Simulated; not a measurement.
# MoP: energy and pressure over a range of volumes

How stiff is MoP, and at what volume does the pressure vanish? The cell is scaled evenly, atoms carried along, and solved with LAPW, PAW and all-electron datasets made for the crystal.

Program: an electronic-structure code. Level of theory: DFT PBE, scalar-relativistic. These are calculated values, not measurements.

### Step 1. The system as given

It takes space group P-6m2 (No. 187, hexagonal). The conventional cell has a = 3.223 Å, b = 3.223 Å, c = 3.191 Å, α = 90.00°, β = 90.00°, γ = 120.00°. Mo (site symmetry -6m2) has 6 P at 2.45 Å as nearest neighbours. P (site symmetry -6m2) is surrounded by 6 Mo at 2.45 Å.

Coordinates:

```xyz
2
Lattice="3.2230 0.0000 0.0000 -1.6115 2.7912 0.0000 0.0000 0.0000 3.1910" Properties=species:S:1:pos:R:3 pbc="T T T"
Mo    0.0000    0.0000    0.0000
P     0.0000    1.8608    1.5955
```

The cell is a deposited one (Crystallography Open Database entry 1539074); the temperature and pressure of the measurement aren't taken into account, and nothing was relaxed.

Atoms are numbered in the order of the input: Mo1, P2.

### Step 2. Volume × 0.96, LAPW

input.yaml reads:

```yaml
crystal:
  lattice:
    - [3.179440659, 0.0, 0.0]
    - [-1.5897203296, 2.7534763805, 0.0]
    - [0.0, 0.0, 3.1478730917]
  atoms:
    - { symbol: Mo, position: [0.0, 0.0, 0.0] }
    - { symbol: P, position: [0.3333333333, 0.6666666667, 0.5] }
kpoints:
  mp_grid: { grid: [12, 12, 10] }
scf:
  occupations: { method: fermi_dirac, width: 0.03 }
hamiltonian:
  xc: pbe
  pseudopotentials: { kind: all_electron, lapw: { basis_error: 0.00025 } }
output:
  forces: true
  stress: true
  eigenvalues: true
```

Output (excerpt; [...] marks lines left out):

```text
LAPW: plane waves up to 8.984 Å⁻¹, error target 2.5e-4 eV per atom; small_component_spin mean_spin; P in spheres of 1.094 Å, 13 of its electrons in bands, Dirac shells []; Mo in spheres of 1.324 Å, 32 of its electrons in bands, Dirac shells []
[...]
Pseudopotentials: kind: all_electron
Pseudopotential: Mo, LAPW, valence charge 32, Koelling and Harmon's equation, gaussian nucleus
Pseudopotential: P, LAPW, valence charge 13, Koelling and Harmon's equation, gaussian nucleus
Functional definition: PBE
[...]
Crystal: 2 atoms, lattice volume = 27.558 Å³
Basis set: ecut = 307.4805467206674 eV, 339 PW (Γ), exchange–correlation at level 2
Bands: 27, of which v1, the nominal top of the filled ones, is band 23 counted from 1 (22 counted from 0)
Symmetry: 12 space group operations
Space group: P-6m2 (ITA 187), of the structure as read, at distance tolerance 3.0e-5 Å
k-points: 114 of 1440 (time reversal used)
[...]
SCF iter   1: F=—  HF=-119489.028081 eV  |F-HF|=—  |Δ(HF+E_count)|=         —  Δρ=6.81e-2  dr2=1.62e0  ethr=3.60e-3  ⟨swp⟩=2.0  Hψ=19230  notcnv=0
[...]
the basis was enlarged: its passes take 701.3 KiB over the memory plan, 1 of 1 planned eigensolver slots
[...]
SCF iter   7: F=-119488.128904 eV  HF=-119488.128904 eV  |F-HF|=2.77e-8  |Δ(HF+E_count)|=   2.00e-7  Δρ=5.84e-6  dr2=1.46e-8  ethr=1.57e-9  ⟨swp⟩=2.0  Hψ=8971  notcnv=0
[...]
SCF converged after 7 iterations
Free energy (F): -119488.128904 eV
[...]
E sigma→0 (E₀):  -119488.127721 eV
Entropy (-TS):   -0.002365 eV (-1.183 meV/atom)
Fermi energy:    20.171006 eV
[...]
--- Forces (eV/Å), atoms counted from 1 ---
  atom   1  Mo     0.00000000     0.00000000     0.00000000
  atom   2  P      0.00000000     0.00000000    -0.00000000
[...]
--- Stress (GPa, compression-positive) ---
       12.461450      -0.000000       0.000000
       -0.000000      12.461450      -0.000000
        0.000000      -0.000000      14.514829
  P = ⅓ Tr σ = 13.1459 GPa (131.459 kbar)
--- Band table (eV; the first three rows and the last of 114) ---
[...]
```

Wall time 21 s (1 thread, shared host).

Read from it: pressure 13.15 GPa; no gap.

### Step 3. Volume × 0.96, PAW

input.yaml: that of step 2 with these lines changed.

```diff
@@ -14,3 +14,3 @@
   xc: pbe
-  pseudopotentials: { kind: all_electron, lapw: { basis_error: 0.00025 } }
+  pseudopotentials: { kind: paw }
 output:
@@ -19 +19,2 @@
   eigenvalues: true
+  efg: { contact_densities: true }
```

Output (excerpt; [...] marks lines left out):

```text
Mo: output.efg is read without spin–orbit coupling, which moves field gradients at and beside such atoms by some per cent and up to a factor of two; PAW files take it under magnetization.noncollinear and magnetization.spin_orbit
[...]
Pseudopotentials: kind: paw
Pseudopotential: Mo, paw, valence charge 14, recommended cutoff 420 eV (normal)
Pseudopotential: P, paw, valence charge 5, recommended cutoff 420 eV (normal)
[... 1 set-up line as earlier in the session ...]
[...]
Crystal: 2 atoms, lattice volume = 27.558 Å³
Basis set: ecut = 420 eV, 539 PW (Γ), exchange–correlation on 48×48×48 points (8 copies of the dense FFT grid, shifted against one another)
Bands: 14, of which v1, the nominal top of the filled ones, is band 10 counted from 1 (9 counted from 0)
[... 2 set-up lines as earlier in the session ...]
[...]
--- Forces (eV/Å), atoms counted from 1 ---
  atom   1  Mo     0.00000000     0.00000000     0.00000000
  atom   2  P      0.00000000     0.00000000    -0.00000000
[...]
--- Stress (GPa, compression-positive) ---
       12.446392      -0.000000       0.000000
        0.000000      12.446392      -0.000000
        0.000000      -0.000000      14.480164
  P = ⅓ Tr σ = 13.1243 GPa (131.243 kbar)
--- PAW observables at the nuclei: V_zz in 10²¹ V/m², potentials from the cell's mean, atoms counted from 1 ---
  atom   1  Mo V_zz =    -0.107610   η = 0.0000   by run symmetry: allowed
            electrostatic potential = -6359.610207 V   contact ρ = 595247.717165 e/Å³
  atom   2  P  V_zz =    -0.728092   η = 0.0000   by run symmetry: allowed
            electrostatic potential = -1504.931359 V   contact ρ = 16017.800394 e/Å³
--- Band table (eV; the first three rows and the last of 114) ---
  k-point 0: bands = ["-43.0343", "-17.1969", "-16.9751", "-16.9751", "3.9127", "13.6909", "14.6731", "14.6731", "17.4570", "18.4191", "18.4191", "22.4501", "22.4501", "23.7873"]
[...]
```

It took 2.8 s on 1 thread, shared host.

In short: pressure 13.12 GPa; no gap; Vzz Mo1 -0.11 (η = 0.00), P2 -0.73 (η = 0.00) (10²¹ V/m²).

### Step 4. Volume × 0.96, crystal datasets

input.yaml: that of step 3 with these lines changed.

```diff
@@ -14,3 +14,3 @@
   xc: pbe
-  pseudopotentials: { kind: paw }
+  pseudopotentials: { kind: all_electron, datasets: crystal }
 output:
```

Output (excerpt; [...] marks lines left out):

```text
[...]
band count auto-derived: 11 (N_el = 11.0; filled up to band 6; 10 by the electrons, moments and atoms)
Mo: output.efg is read without spin–orbit coupling, which moves field gradients at and beside such atoms by some per cent and up to a factor of two; PAW files take it under magnetization.noncollinear and magnetization.spin_orbit
[...]
[... 1 set-up line as earlier in the session ...]
Pseudopotential: Mo, paw, valence charge 14, recommended cutoff 300 eV (normal), Koelling and Harmon's equation, gaussian nucleus
Pseudopotential: P, paw, valence charge 13, recommended cutoff 300 eV (normal), Koelling and Harmon's equation, gaussian nucleus
[... 1 set-up line as earlier in the session ...]
[...]
Crystal: 2 atoms, lattice volume = 27.558 Å³
Basis set: ecut = 300 eV, 327 PW (Γ), exchange–correlation on 36×36×36 points (8 copies of the dense FFT grid, shifted against one another)
[...]
--- Forces (eV/Å), atoms counted from 1 ---
  atom   1  Mo    -0.00000000     0.00000000     0.00000000
  atom   2  P      0.00000000     0.00000000    -0.00000000
[...]
--- Stress (GPa, compression-positive) ---
       12.463097       0.000000       0.000000
       -0.000000      12.463097      -0.000000
        0.000000      -0.000000      14.517214
  P = ⅓ Tr σ = 13.1478 GPa (131.478 kbar)
  It holds what live shells' own plane waves past their cutoff add
--- PAW observables at the nuclei: V_zz in 10²¹ V/m², potentials from the cell's mean, atoms counted from 1 ---
  atom   1  Mo V_zz =    -0.162271   η = 0.0000   by run symmetry: allowed
            electrostatic potential = -6359.664033 V   contact ρ = 595301.820888 e/Å³
  atom   2  P  V_zz =    -0.754338   η = 0.0000   by run symmetry: allowed
            electrostatic potential = -1504.750407 V   contact ρ = 16030.756007 e/Å³
--- Band table (eV; the first three rows and the last of 114) ---
  k-point 0: bands = ["5.9514", "15.7309", "16.7127", "16.7127", "19.4939", "20.4601", "20.4601", "24.4889", "24.4889"]
[...]
```

Wall time 11 s (1 thread, shared host).

Result: pressure 13.15 GPa; no gap; Vzz Mo1 -0.16 (η = 0.00), P2 -0.75 (η = 0.00) (10²¹ V/m²).

### Step 5. Volume × 0.98, LAPW

input.yaml reads:

```yaml
crystal:
  lattice:
    - [3.2013685289, 0.0, 0.0]
    - [-1.6006842645, 2.7724664729, 0.0]
    - [0.0, 0.0, 3.1695832473]
  atoms:
    - { symbol: Mo, position: [0.0, 0.0, 0.0] }
    - { symbol: P, position: [0.3333333333, 0.6666666667, 0.5] }
kpoints:
  mp_grid: { grid: [12, 12, 10] }
scf:
  occupations: { method: fermi_dirac, width: 0.03 }
hamiltonian:
  xc: pbe
  pseudopotentials: { kind: all_electron, lapw: { basis_error: 0.00025 } }
output:
  forces: true
  stress: true
  eigenvalues: true
```

Output (excerpt; [...] marks lines left out):

```text
LAPW: plane waves up to 8.910 Å⁻¹, error target 2.5e-4 eV per atom; small_component_spin mean_spin; P in spheres of 1.100 Å, 13 of its electrons in bands, Dirac shells []; Mo in spheres of 1.334 Å, 30 of its electrons in bands, Dirac shells []
[...]
[... 1 set-up line as earlier in the session ...]
Pseudopotential: Mo, LAPW, valence charge 30, Koelling and Harmon's equation, gaussian nucleus
[... 2 set-up lines as earlier in the session ...]
[...]
Crystal: 2 atoms, lattice volume = 28.132 Å³
Basis set: ecut = 302.49956450985786 eV, 339 PW (Γ), exchange–correlation at level 2
Bands: 26, of which v1, the nominal top of the filled ones, is band 22 counted from 1 (21 counted from 0)
[... 2 set-up lines as earlier in the session ...]
[...]
SCF iter   1: F=—  HF=-119489.091545 eV  |F-HF|=—  |Δ(HF+E_count)|=         —  Δρ=6.76e-2  dr2=1.66e0  ethr=3.84e-3  ⟨swp⟩=2.0  Hψ=18898  notcnv=0
[...]
the basis was enlarged: its passes take 1.2 MiB over the memory plan, 1 of 1 planned eigensolver slots
[...]
SCF iter   7: F=-119488.165936 eV  HF=-119488.165936 eV  |F-HF|=3.52e-8  |Δ(HF+E_count)|=   2.23e-7  Δρ=6.29e-6  dr2=1.76e-8  ethr=1.79e-9  ⟨swp⟩=2.0  Hψ=8628  notcnv=0
[...]
SCF converged after 7 iterations
Free energy (F): -119488.165936 eV
[...]
E sigma→0 (E₀):  -119488.164703 eV
Entropy (-TS):   -0.002466 eV (-1.233 meV/atom)
Fermi energy:    19.693081 eV
[...]
--- Forces (eV/Å), atoms counted from 1 ---
  atom   1  Mo    -0.00000000     0.00000000    -0.00000000
  atom   2  P      0.00000000     0.00000000    -0.00000000
[...]
--- Stress (GPa, compression-positive) ---
        7.396288       0.000000      -0.000000
        0.000000       7.396288      -0.000000
       -0.000000      -0.000000       8.078254
  P = ⅓ Tr σ = 7.6236 GPa (76.236 kbar)
--- Band table (eV; the first three rows and the last of 114) ---
[...]
```

Run time: 22 s. Hardware: 1 thread, shared host.

In short: pressure 7.62 GPa; no gap.

### Step 6. Volume × 0.98, PAW

input.yaml: that of step 5 with these lines changed.

```diff
@@ -14,3 +14,3 @@
   xc: pbe
-  pseudopotentials: { kind: all_electron, lapw: { basis_error: 0.00025 } }
+  pseudopotentials: { kind: paw }
 output:
@@ -19 +19,2 @@
   eigenvalues: true
+  efg: { contact_densities: true }
```

Output (excerpt; [...] marks lines left out):

```text
Mo: output.efg is read without spin–orbit coupling, which moves field gradients at and beside such atoms by some per cent and up to a factor of two; PAW files take it under magnetization.noncollinear and magnetization.spin_orbit
[...]
[... 4 set-up lines as earlier in the session ...]
[...]
Crystal: 2 atoms, lattice volume = 28.132 Å³
Basis set: ecut = 420 eV, 551 PW (Γ), exchange–correlation on 48×48×48 points (8 copies of the dense FFT grid, shifted against one another)
Bands: 14, of which v1, the nominal top of the filled ones, is band 10 counted from 1 (9 counted from 0)
[... 2 set-up lines as earlier in the session ...]
[...]
--- Forces (eV/Å), atoms counted from 1 ---
  atom   1  Mo    -0.00000000     0.00000000    -0.00000000
  atom   2  P      0.00000000     0.00000000    -0.00000000
[...]
--- Stress (GPa, compression-positive) ---
        7.380138       0.000000      -0.000000
        0.000000       7.380138      -0.000000
       -0.000000      -0.000000       8.042436
  P = ⅓ Tr σ = 7.6009 GPa (76.009 kbar)
--- PAW observables at the nuclei: V_zz in 10²¹ V/m², potentials from the cell's mean, atoms counted from 1 ---
  atom   1  Mo V_zz =    +0.046968   η = 0.0000   by run symmetry: allowed
            electrostatic potential = -6359.051834 V   contact ρ = 595246.948298 e/Å³
  atom   2  P  V_zz =    -0.704955   η = 0.0000   by run symmetry: allowed
            electrostatic potential = -1504.409422 V   contact ρ = 16017.901755 e/Å³
--- Band table (eV; the first three rows and the last of 114) ---
  k-point 0: bands = ["-43.4899", "-17.6466", "-17.4319", "-17.4319", "3.6171", "13.3837", "14.3106", "14.3106", "16.9949", "17.9696", "17.9696", "21.9107", "21.9107", "23.2960"]
[...]
```

Run time: 3.3 s. Hardware: 1 thread, shared host.

Read from it: pressure 7.60 GPa; no gap; Vzz Mo1 0.05 (η = 0.00), P2 -0.70 (η = 0.00) (10²¹ V/m²).

(Part 1 of 2 ends here.)
